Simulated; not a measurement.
# Tl5Ir3: one candidate of a structure search, part 2 of 3

Where does this trial cell of Tl5Ir3 go when cell and atoms are let free?

DFT PBE, scalar-relativistic, plane waves, PAW. Earlier steps stand in the parts before.

## Step 3: Rough relaxation on the coarse mesh

input.yaml reads:

```yaml
crystal:
  lattice:
    - [-3.66725282, 3.66725282, 3.66725282]
    - [3.66725282, -3.66725282, 3.66725282]
    - [3.66725282, 3.66725282, -3.66725282]
  atoms:
    - { symbol: Tl, position: [0.0, 0.0, 0.0] }
    - { symbol: Tl, position: [0.0, 0.0, 0.5] }
    - { symbol: Tl, position: [0.0, 0.5, 0.0] }
    - { symbol: Tl, position: [0.5, 0.0, 0.0] }
    - { symbol: Tl, position: [0.5, 0.5, 0.5] }
    - { symbol: Ir, position: [0.0, 0.5, 0.5] }
    - { symbol: Ir, position: [0.5, 0.5, 0.0] }
    - { symbol: Ir, position: [0.5, 0.0, 0.5] }
basis:
  ecutwfc: 420
kpoints:
  mp_grid: { grid: [4, 4, 4] }
hamiltonian:
  xc: pbe
scf:
  occupations: { method: gaussian, width: 0.1 }
  lower_state_search: "off"
output:
  forces: true
  stress: true
  eigenvalues: true
relax:
  adjacent_minimum: "off"
  f_tol: 0.04
  max_steps: 70
  cell: { stress_tol: 0.4 }
```

Command:

```bash
$ dft run input.yaml --threads 1 --pin off --max-ram 2560MiB --backend cpu --events-out ev --progress --plain --runs-dir out
```

Standard output:

```text
Warning: RAYON_NUM_THREADS=1 ignored (pool sized by the plan → 1); use --threads N
Engine: dft, x86_64-unknown-linux-gnu
Pseudopotentials: kind: paw
Pseudopotential: Tl, paw, valence charge 13, recommended cutoff 420 eV (normal), Tl.paw
Pseudopotential: Ir, paw, valence charge 17, recommended cutoff 420 eV (normal), Ir.paw
Functional definition: PBE
  parameter kappa = 0.804
  parameter beta = 0.06672455060314922
  exchange = pbe_x(kappa = kappa, mu = beta*pi^2/3)
  correlation = pbe_c(beta = beta)
Crystal: 8 atoms, lattice volume = 197.280 Å³
Basis set: ecut = 420 eV, 3925 PW (Γ), exchange–correlation on 90×90×90 points (8 copies of the dense FFT grid, shifted against one another)
Bands: 70, of which v1, the nominal top of the filled ones, is band 58 counted from 1 (57 counted from 0)
Symmetry: 48 space group operations
Space group: Im-3m (ITA 229), of the structure as read, at distance tolerance 5.8e-5 Å
k-points: 8 of 64
Non-local potential: Tl, projectors of the file, l = 0: 2, l = 1: 2, l = 2: 2, l = 3: 1
Non-local potential: Ir, projectors of the file, l = 0: 3, l = 1: 2, l = 2: 2, l = 3: 1
PAW form: soft (Blöchl's): semilocal exchange-correlation on the pseudo side does not see the compensation charge
PAW one-centre angular grid: Tl, 590 points (default); XC on 64 Gauss nodes
PAW one-centre angular grid: Ir, 590 points (default); XC on 64 Gauss nodes
Initial density: superposition of atomic densities (neutral atoms: chi_scale 0, normalization atom), corrected by the library's trained network
Initial wavefunctions: pseudopotential atomic-orbital guess
Functional: x = pbe(κ = 0.804, μ = 0.2195149727645171), c = pbe(β = 0.06672455060314922)
SCF iter   1: F=—  HF=-93019.509070 eV  |F-HF|=—  |Δ(HF+E_count)|=         —  Δρ=3.12e-3  dr2=8.73e-3  ethr=1.77e-3  ⟨swp⟩=6.1  Hψ=1984  notcnv=0  defer=4
preconditioner: auto → Kerker (q_TF=auto, 2.497 Å⁻¹)  [metal: Δε(μ)=0.065 eV  Ē_g=10.056 eV  σ=0.100 eV  W_gap=0.33  n_scr=54 (ndim 8)  ℏωp=25.4 eV  f_vac=0.000  D(μ)=11.11/eV (n_scr^D=86)]
SCF iter   2: F=—  HF=-93019.511849 eV  |F-HF|=—  |Δ(HF+E_count)|=   2.78e-3  Δρ=1.43e-3  dr2=2.41e-3  ethr=7.52e-6  ⟨swp⟩=2.6  Hψ=1035  notcnv=0  defer=6
SCF iter   3: F=—  HF=-93019.512286 eV  |F-HF|=—  |Δ(HF+E_count)|=   4.36e-4  Δρ=2.40e-4  dr2=1.48e-4  ethr=2.08e-6  ⟨swp⟩=2.0  Hψ=634  notcnv=0  defer=6
SCF iter   4: F=—  HF=-93019.512294 eV  |F-HF|=—  |Δ(HF+E_count)|=   8.49e-6  Δρ=8.71e-5  dr2=2.93e-5  ethr=1.27e-7  ⟨swp⟩=2.2  Hψ=849  notcnv=0  defer=6
SCF iter   5: F=—  HF=-93019.512480 eV  |F-HF|=—  |Δ(HF+E_count)|=   1.86e-4  Δρ=2.37e-5  dr2=1.92e-6  ethr=2.53e-8  ⟨swp⟩=2.1  Hψ=772  notcnv=0  defer=6
SCF iter   6: F=—  HF=-93019.512480 eV  |F-HF|=—  |Δ(HF+E_count)|=   3.39e-7  Δρ=6.93e-6  dr2=2.41e-7  ethr=1.65e-9  ⟨swp⟩=2.0  Hψ=864  notcnv=0  defer=6
SCF iter   7: F=-93019.512479 eV  HF=-93019.512480 eV  |F-HF|=1.42e-8  |Δ(HF+E_count)|=   3.41e-8  Δρ=2.58e-6  dr2=2.53e-8  ethr=8.62e-11  ⟨swp⟩=9.0  Hψ=1877  notcnv=0
SCF 1 converged in 7 iterations: F = -93019.512479 eV  dr2 = 2.53e-8
relax step   1: F+E_penalty+E_count = -93019.51247949 eV  Δ(F+E_penalty+E_count) = +0.000e0 eV  max|allowed force component| = 2.268e-28 eV/Å  Δτ_max = 0.0000 Å  P = -9.890 GPa  Ω = 197.280 Å³  (7 SCF iters, dr2 threshold 1.00e-7 eV, accepted)
Crystal: 8 atoms, lattice volume = 169.811 Å³
Basis set: ecut = 420 eV, 3319 PW (Γ), exchange–correlation on 90×90×90 points (8 copies of the dense FFT grid, shifted against one another)
Initial density: handed on by an earlier stage of this run
Initial wavefunctions: those handed on with the density
iter 1 solved again at ethr=4.88e-5 eV; its pass at ethr=3.10e-3 eV (dr2=5.66e-2 eV) is discarded
SCF iter   1: F=—  HF=-93020.715745 eV  |F-HF|=—  |Δ(HF+E_count)|=         —  Δρ=6.93e-3  dr2=5.76e-2  ethr=4.88e-5  ⟨swp⟩=1.8  Hψ=2783  notcnv=0
preconditioner: auto → Kerker (q_TF=auto, 2.560 Å⁻¹)  [metal: Δε(μ)=0.056 eV  Ē_g=10.732 eV  σ=0.100 eV  W_gap=0.31  n_scr=54 (ndim 8)  ℏωp=27.3 eV  f_vac=0.000  D(μ)=9.02/eV (n_scr^D=78)]
SCF iter   2: F=—  HF=-93020.701951 eV  |F-HF|=—  |Δ(HF+E_count)|=   1.38e-2  Δρ=4.04e-3  dr2=2.13e-2  ethr=4.88e-5  ⟨swp⟩=1.0  Hψ=560  notcnv=0
SCF iter   3: F=—  HF=-93020.695571 eV  |F-HF|=—  |Δ(HF+E_count)|=   6.38e-3  Δρ=6.54e-4  dr2=1.03e-3  ethr=1.84e-5  ⟨swp⟩=2.9  Hψ=1089  notcnv=0
SCF iter   4: F=—  HF=-93020.695367 eV  |F-HF|=—  |Δ(HF+E_count)|=   2.04e-4  Δρ=1.70e-4  dr2=6.39e-5  ethr=8.84e-7  ⟨swp⟩=2.5  Hψ=783  notcnv=0
SCF iter   5: F=—  HF=-93020.695530 eV  |F-HF|=—  |Δ(HF+E_count)|=   1.64e-4  Δρ=4.25e-5  dr2=6.03e-6  ethr=5.51e-8  ⟨swp⟩=2.4  Hψ=823  notcnv=0
SCF iter   6: F=-93020.695529 eV  HF=-93020.695529 eV  |F-HF|=5.35e-7  |Δ(HF+E_count)|=   8.48e-7  Δρ=1.20e-5  dr2=6.90e-7  ethr=6.90e-10  ⟨swp⟩=6.6  Hψ=2179  notcnv=0
SCF 2 converged in 6 iterations: F = -93020.695529 eV  dr2 = 6.90e-7
relax step   2: F+E_penalty+E_count = -93020.69552894 eV  Δ(F+E_penalty+E_count) = -1.183e0 eV  max|allowed force component| = 3.119e-29 eV/Å  Δτ_max = 0.0000 Å  P = -2.320 GPa  Ω = 169.811 Å³  energy of the carried Pulay correction = +9.152e-3 eV  (6 SCF iters, dr2 threshold 8.00e-7 eV, accepted)
Crystal: 8 atoms, lattice volume = 162.875 Å³
Basis set: ecut = 420 eV, 3151 PW (Γ), exchange–correlation on 90×90×90 points (8 copies of the dense FFT grid, shifted against one another)
iter 1 solved again at ethr=5.93e-6 eV; its pass at ethr=3.10e-3 eV (dr2=6.88e-3 eV) is discarded
SCF iter   1: F=—  HF=-93020.722319 eV  |F-HF|=—  |Δ(HF+E_count)|=         —  Δρ=2.03e-3  dr2=6.88e-3  ethr=5.93e-6  ⟨swp⟩=1.9  Hψ=2683  notcnv=0
preconditioner: auto → Kerker (q_TF=auto, 2.578 Å⁻¹)  [metal: Δε(μ)=0.061 eV  Ē_g=11.015 eV  σ=0.100 eV  W_gap=0.32  n_scr=42 (ndim 8)  ℏωp=27.9 eV  f_vac=0.000  D(μ)=7.66/eV (n_scr^D=78)]
SCF iter   2: F=—  HF=-93020.721033 eV  |F-HF|=—  |Δ(HF+E_count)|=   1.29e-3  Δρ=1.24e-3  dr2=2.74e-3  ethr=5.93e-6  ⟨swp⟩=1.0  Hψ=560  notcnv=0
SCF iter   3: F=—  HF=-93020.720307 eV  |F-HF|=—  |Δ(HF+E_count)|=   7.26e-4  Δρ=1.90e-4  dr2=7.03e-5  ethr=2.36e-6  ⟨swp⟩=2.8  Hψ=906  notcnv=0
SCF iter   4: F=—  HF=-93020.720440 eV  |F-HF|=—  |Δ(HF+E_count)|=   1.33e-4  Δρ=5.81e-5  dr2=3.65e-6  ethr=6.06e-8  ⟨swp⟩=2.4  Hψ=895  notcnv=0
iter 5 did not close the SCF: its close was put off for the readings that it lacked (scf_convergence_deferred on its scf_iter line)
SCF iter   5: F=-93020.720440 eV  HF=-93020.720440 eV  |F-HF|=4.04e-8  |Δ(HF+E_count)|=   5.11e-7  Δρ=9.46e-6  dr2=1.65e-7  ethr=3.15e-9  ⟨swp⟩=2.2  Hψ=940  notcnv=0
SCF iter   6: F=-93020.720440 eV  HF=-93020.720440 eV  |F-HF|=1.21e-8  |Δ(HF+E_count)|=   1.85e-8  Δρ=2.37e-6  dr2=1.87e-8  ethr=1.43e-10  ⟨swp⟩=2.1  Hψ=1625  notcnv=0
SCF 3 converged in 6 iterations: F = -93020.720440 eV  dr2 = 1.87e-8
relax step   3: F+E_penalty+E_count = -93020.72044003 eV  Δ(F+E_penalty+E_count) = -2.491e-2 eV  max|allowed force component| = 2.264e-29 eV/Å  Δτ_max = 0.0000 Å  P = +1.478 GPa  Ω = 162.875 Å³  energy of the carried Pulay correction = +1.168e-2 eV  (6 SCF iters, dr2 threshold 8.00e-7 eV, accepted)
Crystal: 8 atoms, lattice volume = 165.506 Å³
iter 1 solved again at ethr=1.07e-6 eV; its pass at ethr=3.10e-3 eV (dr2=1.24e-3 eV) is discarded
SCF iter   1: F=—  HF=-93020.730701 eV  |F-HF|=—  |Δ(HF+E_count)|=         —  Δρ=7.74e-4  dr2=1.15e-3  ethr=1.07e-6  ⟨swp⟩=1.0  Hψ=2410  notcnv=0
preconditioner: auto → Kerker (q_TF=auto, 2.571 Å⁻¹)  [metal: Δε(μ)=0.054 eV  Ē_g=10.941 eV  σ=0.100 eV  W_gap=0.29  n_scr=54 (ndim 8)  ℏωp=27.7 eV  f_vac=0.000  D(μ)=8.61/eV (n_scr^D=78)]
SCF iter   2: F=—  HF=-93020.730502 eV  |F-HF|=—  |Δ(HF+E_count)|=   1.99e-4  Δρ=4.73e-4  dr2=4.59e-4  ethr=9.91e-7  ⟨swp⟩=1.0  Hψ=560  notcnv=0
SCF iter   3: F=—  HF=-93020.730535 eV  |F-HF|=—  |Δ(HF+E_count)|=   3.29e-5  Δρ=7.36e-5  dr2=1.06e-5  ethr=3.96e-7  ⟨swp⟩=2.6  Hψ=900  notcnv=0
iter 4 did not close the SCF: its close was put off for the readings that it lacked (scf_convergence_deferred on its scf_iter line)
SCF iter   4: F=-93020.730533 eV  HF=-93020.730533 eV  |F-HF|=4.01e-8  |Δ(HF+E_count)|=   1.67e-6  Δρ=2.25e-5  dr2=5.11e-7  ethr=9.16e-9  ⟨swp⟩=2.5  Hψ=902  notcnv=0
iter 5 did not close the SCF: its close was put off for the readings that it lacked (scf_convergence_deferred on its scf_iter line)
SCF iter   5: F=-93020.730533 eV  HF=-93020.730533 eV  |F-HF|=4.80e-10  |Δ(HF+E_count)|=   1.07e-7  Δρ=3.65e-6  dr2=1.84e-8  ethr=4.41e-10  ⟨swp⟩=2.6  Hψ=963  notcnv=0
SCF iter   6: F=-93020.730533 eV  HF=-93020.730533 eV  |F-HF|=8.29e-10  |Δ(HF+E_count)|=   6.62e-9  Δρ=9.43e-7  dr2=1.96e-9  ethr=1.58e-11  ⟨swp⟩=1.1  Hψ=1294  notcnv=0
SCF 4 converged in 6 iterations: F = -93020.730533 eV  dr2 = 1.96e-9
relax step   4: F+E_penalty+E_count = -93020.73053306 eV  Δ(F+E_penalty+E_count) = -1.009e-2 eV  max|allowed force component| = 4.028e-29 eV/Å  Δτ_max = 0.0000 Å  P = -0.100 GPa  Ω = 165.506 Å³  energy of the carried Pulay correction = +1.071e-2 eV  (6 SCF iters, dr2 threshold 8.00e-7 eV, accepted)
Initial wavefunctions: pseudopotential atomic-orbital guess (no wavefunctions were taken with the density)
iter 1 solved again at ethr=1.52e-7 eV; its pass at ethr=3.10e-3 eV (dr2=1.77e-4 eV) is discarded
SCF iter   1: F=—  HF=-93020.719862 eV  |F-HF|=—  |Δ(HF+E_count)|=         —  Δρ=3.77e-4  dr2=3.62e-5  ethr=1.52e-7  ⟨swp⟩=3.0  Hψ=3384  notcnv=0
preconditioner: auto → Kerker (q_TF=auto, 2.571 Å⁻¹)  [metal: Δε(μ)=0.057 eV  Ē_g=10.935 eV  σ=0.100 eV  W_gap=0.31  n_scr=54 (ndim 8)  ℏωp=27.7 eV  f_vac=0.000  D(μ)=8.52/eV (n_scr^D=78)]
SCF iter   2: F=—  HF=-93020.719885 eV  |F-HF|=—  |Δ(HF+E_count)|=   2.36e-5  Δρ=1.97e-4  dr2=9.05e-6  ethr=3.12e-8  ⟨swp⟩=2.0  Hψ=1026  notcnv=0
SCF iter   3: F=—  HF=-93020.720067 eV  |F-HF|=—  |Δ(HF+E_count)|=   1.82e-4  Δρ=1.58e-5  dr2=1.26e-7  ethr=7.80e-9  ⟨swp⟩=2.0  Hψ=1022  notcnv=0
SCF iter   4: F=—  HF=-93020.720068 eV  |F-HF|=—  |Δ(HF+E_count)|=   7.51e-8  Δρ=1.47e-6  dr2=6.16e-9  ethr=1.08e-10  ⟨swp⟩=2.1  Hψ=864  notcnv=0
iter 5 did not close the SCF: its close was put off for the readings that it lacked (scf_convergence_deferred on its scf_iter line)
SCF iter   5: F=-93020.720068 eV  HF=-93020.720068 eV  |F-HF|=7.28e-11  |Δ(HF+E_count)|=  7.71e-10  Δρ=3.37e-7  dr2=1.53e-10  ethr=5.31e-12  ⟨swp⟩=2.2  Hψ=867  notcnv=0
SCF iter   6: F=-93020.720068 eV  HF=-93020.720068 eV  |F-HF|=0.00e0  |Δ(HF+E_count)|=  4.37e-11  Δρ=5.77e-8  dr2=1.71e-11  ethr=1.00e-12  ⟨swp⟩=2.2  Hψ=1312  notcnv=0
SCF 5 converged in 6 iterations: F = -93020.720068 eV  dr2 = 1.71e-11
relax step   5: F+E_penalty+E_count = -93020.72006755 eV  Δ(F+E_penalty+E_count) = +1.047e-2 eV  max|allowed force component| = 2.565e-29 eV/Å  Δτ_max = 0.0000 Å  P = -0.118 GPa  Ω = 165.506 Å³  stress off target by 1.18e-1 GPa  SCF on the basis re-selected at this cell (its energy is not comparable with the rows above)  (6 SCF iters)
basis re-selected at this cell: Δ(F+E_penalty+E_count) = +1.047e-2 eV, ΔP = -0.018 GPa vs the last step (what re-selecting the basis moved, of the pressure what is left beyond the Pulay correction that the steps carried, after the strain that the cell walked since its last selection, with what the two solves' SCF thresholds leave and, on support functions, any second-order correction that the steps lacked; it is no measure of the basis error at this ecutwfc). This SCF's stress stands 1.18e-1 GPa from its target on what of the cell is left free (relax.cell.stress_tol is 4.00e-1 GPa) and its largest allowed force component is 2.56e-29 eV/Å (relax.f_tol is 4.00e-2 eV/Å): within both
SCF converged after 6 iterations
Free energy (F): -93020.720068 eV
Harris-Foulkes:  -93020.720068 eV  (|F-HF|=0.00e0)
Internal energy: -93020.677468 eV  (E = F + TS)
E sigma→0 (E₀):  -93020.698768 eV
Entropy (-TS):   -0.042599 eV (-5.325 meV/atom)
Fermi energy:    15.691192 eV
--- Per-component energies (eV) ---
  E_band       = -312.191320
  E_kinetic    = 3558.466729
  E_local      = -8157.624393  (includes V_loc(G=0)·N_el)
  E_nonlocal   = 1809.715958
  E_hartree    = 3083.884112
  E_xc         = -1950.650942
  E_vxc        = -1603.427556  (∫ρ·V_xc dr)
  E_paw        = -78509.149862  (= ΣΔE_a)
  E_vpaw       = -2087.090679  (= ΣTr[D̂ρ^β])
  E_aug_tail   = 0.000394  (compensation charges beyond the density's cutoff)
  E_ewald      = -12855.319464
  E_smearing   = -0.042599  (= −TS)
  E_closure    = 0.000000  (closes the sum)
  Σ components = -93020.720068   (vs F -93020.720068, Δ=0.00e0)
--- Forces (eV/Å), atoms counted from 1 ---
  atom   1  Tl     0.00000000    -0.00000000    -0.00000000
  atom   2  Tl     0.00000000    -0.00000000     0.00000000
  atom   3  Tl     0.00000000    -0.00000000     0.00000000
  atom   4  Tl     0.00000000    -0.00000000    -0.00000000
  atom   5  Tl     0.00000000    -0.00000000     0.00000000
  atom   6  Ir     0.00000000    -0.00000000     0.00000000
  atom   7  Ir     0.00000000    -0.00000000     0.00000000
  atom   8  Ir     0.00000000     0.00000000    -0.00000000
  max |Σ_I F_I| component: 2.05e-28 eV/Å
--- Stress (GPa, compression-positive) ---
       -0.117617      -0.000000      -0.000000
       -0.000000      -0.117617      -0.000000
       -0.000000       0.000000      -0.117617
  P = ⅓ Tr σ = -0.1176 GPa (-1.176 kbar)
--- Band table (eV; the first three rows and the last of 8) ---
  k-point 0: bands = ["-75.5395", "-75.5387", "-75.5387", "-32.5055", "-32.5055", "-32.5055", "-32.4796", "-32.4796", "-32.4796", "-32.4217", "-32.4217", "-32.4217", "2.9896", "2.9896", "2.9896", "3.2206", "3.2206", "3.3117", "3.8032", "3.8032", "3.9733", "3.9733", "3.9733", "4.1070", "4.1070", "4.1070", "4.2714", "4.2714", "4.2714", "4.2780", "4.2780", "4.5716", "4.5716", "4.5716", "4.7273", "4.7273", "4.7273", "4.8008", "9.7400", "9.7400", "9.7400", "11.5579", "12.6017", "12.6017", "12.6017", "13.1613", "13.1613", "13.7174", "13.7174", "13.7174", "14.3534", "14.3534", "14.5131", "14.5131", "14.5131", "14.7789", "14.7789", "14.7789", "14.8411", "15.5289", "16.6120", "16.6120", "16.6120", "17.1063", "17.1063", "18.9584", "18.9584", "18.9584", "20.2904", "23.5907"]
  k-point 1: bands = ["-75.5394", "-75.5388", "-75.5387", "-32.5056", "-32.5019", "-32.5017", "-32.4835", "-32.4834", "-32.4796", "-32.4219", "-32.4218", "-32.4218", "3.0221", "3.0546", "3.1831", "3.3195", "3.3351", "3.4872", "3.8751", "3.8931", "3.9509", "4.0335", "4.0446", "4.0663", "4.1262", "4.1341", "4.1961", "4.2483", "4.2543", "4.2646", "4.2834", "4.4436", "4.4915", "4.4973", "4.5219", "4.5568", "4.7131", "5.2299", "8.6249", "9.2785", "9.7459", "10.8922", "11.8376", "12.3607", "13.0819", "13.1304", "13.1736", "13.3607", "13.5197", "13.6174", "14.2553", "14.3974", "14.4527", "14.5429", "14.6777", "14.6880", "15.0204", "15.2707", "15.7243", "15.8611", "16.7241", "16.8458", "17.1850", "17.4060", "18.0885", "18.2282", "19.2988", "19.9851", "22.0391", "22.9499"]
  k-point 2: bands = ["-75.5392", "-75.5390", "-75.5387", "-32.5058", "-32.4929", "-32.4928", "-32.4926", "-32.4926", "-32.4796", "-32.4220", "-32.4219", "-32.4218", "3.0554", "3.0930", "3.4660", "3.5063", "3.5088", "3.8230", "3.9015", "3.9110", "3.9569", "4.0124", "4.0917", "4.1195", "4.1293", "4.1296", "4.1571", "4.1806", "4.1993", "4.2523", "4.2682", "4.2975", "4.3127", "4.3170", "4.3619", "4.3909", "4.7065", "6.3049", "6.8904", "8.9512", "9.7558", "10.8194", "11.2976", "12.5102", "12.6167", "12.7751", "13.0119", "13.3627", "13.5554", "13.5868", "13.9134", "14.1007", "14.3829", "14.4466", "14.6942", "15.0360", "15.1194", "15.9235", "16.0056", "16.6867", "16.7513", "17.0599", "17.4140", "18.0464", "18.5891", "20.0276", "20.2311", "20.7054", "21.8052", "21.8357"]
  k-point 7: bands = ["-75.5392", "-75.5392", "-75.5384", "-32.5060", "-32.5060", "-32.5060", "-32.4797", "-32.4797", "-32.4797", "-32.4221", "-32.4221", "-32.4221", "3.6141", "3.6141", "3.6141", "3.7168", "3.7168", "3.8041", "3.8041", "3.8041", "3.8115", "3.8115", "3.8115", "4.0863", "4.0863", "4.0863", "4.1497", "4.1497", "4.1497", "4.1908", "4.1908", "4.1908", "4.2257", "4.3610", "4.3610", "4.5911", "4.5911", "7.2743", "8.2633", "8.2633", "8.2633", "10.0158", "10.0158", "12.1370", "12.1370", "12.1370", "12.7208", "12.9741", "13.6003", "13.6003", "13.6003", "13.9051", "13.9051", "14.3479", "14.3479", "14.3479", "14.9142", "15.6442", "15.6442", "17.1772", "18.6296", "18.6296", "18.6296", "19.9177", "19.9177", "19.9177", "23.3446", "23.3446", "23.3446", "23.5564"]
--- Relaxed structure (4 steps of the walk, 4 accepted, 1 SCFs on fresh bases) ---
  F+E_penalty+E_count = -93020.72006755 eV   max|allowed force component| = 2.565e-29 eV/Å   (the final SCF, on the basis selected at the relaxed cell)
  cell:  # Å, volume = 165.5055 Å³
    - [-3.4587368080271195, 3.4587368080271195, 3.4587368080271195]
    - [3.4587368080271195, -3.4587368080271195, 3.4587368080271195]
    - [3.4587368080271195, 3.4587368080271195, -3.4587368080271195]
  atoms:
    - { symbol: Tl, position: [2.718847133166998e-34, -5.7960131541045136e-34, -5.002788135373939e-34] }
    - { symbol: Tl, position: [0.0, 0.0, 0.5] }
    - { symbol: Tl, position: [0.0, 0.5, 0.0] }
    - { symbol: Tl, position: [0.5, 0.0, 0.0] }
    - { symbol: Tl, position: [0.5, 0.5, 0.5] }
    - { symbol: Ir, position: [-3.897899925898036e-34, 0.5, 0.5] }
    - { symbol: Ir, position: [0.5, 0.5, 6.730991249138941e-34] }
    - { symbol: Ir, position: [0.5, 3.1183519557679497e-34, 0.5] }
```

Run time: 11 s. Hardware: 1 thread of AMD EPYC 9R45 (Zen 5), shared host; peak memory 0.55 GiB.

Step by step:

```csv
step,E - E(step 1) (eV/cell),largest force component (eV/Å),pressure (GPa),volume (Å³)
1,0.0000,0.0000,-9.89,197.28
2,-1.1831,0.0000,-2.32,169.81
3,-1.2080,0.0000,1.48,162.87
4,-1.2181,0.0000,-0.10,165.51
5,-1.2076,0.0000,-0.12,165.51
```

Step 1 is the start. Step 5 repeats the geometry before it on a plane-wave basis chosen anew for that cell, so its energy need not be comparable with the rows above.

Lengths and angles in the start's conventional setting:

|  | before | after | change |
| --- | --- | --- | --- |
| a (Å) | 7.335 | 6.917 | -5.7 % |
| b (Å) | 7.335 | 6.917 | -5.7 % |
| c (Å) | 7.335 | 6.917 | -5.7 % |
| volume (Å³/atom) | 24.66 | 20.69 | -16.1 % |
| shortest distance (Å) | 3.176 | 2.995 | -5.7 % |
| space group (0.01 Å) | Im-3m | Im-3m | same |

The run keeps the 48 symmetry operations of the start, so it could not have lowered the symmetry.

[end of part 2 of 3]
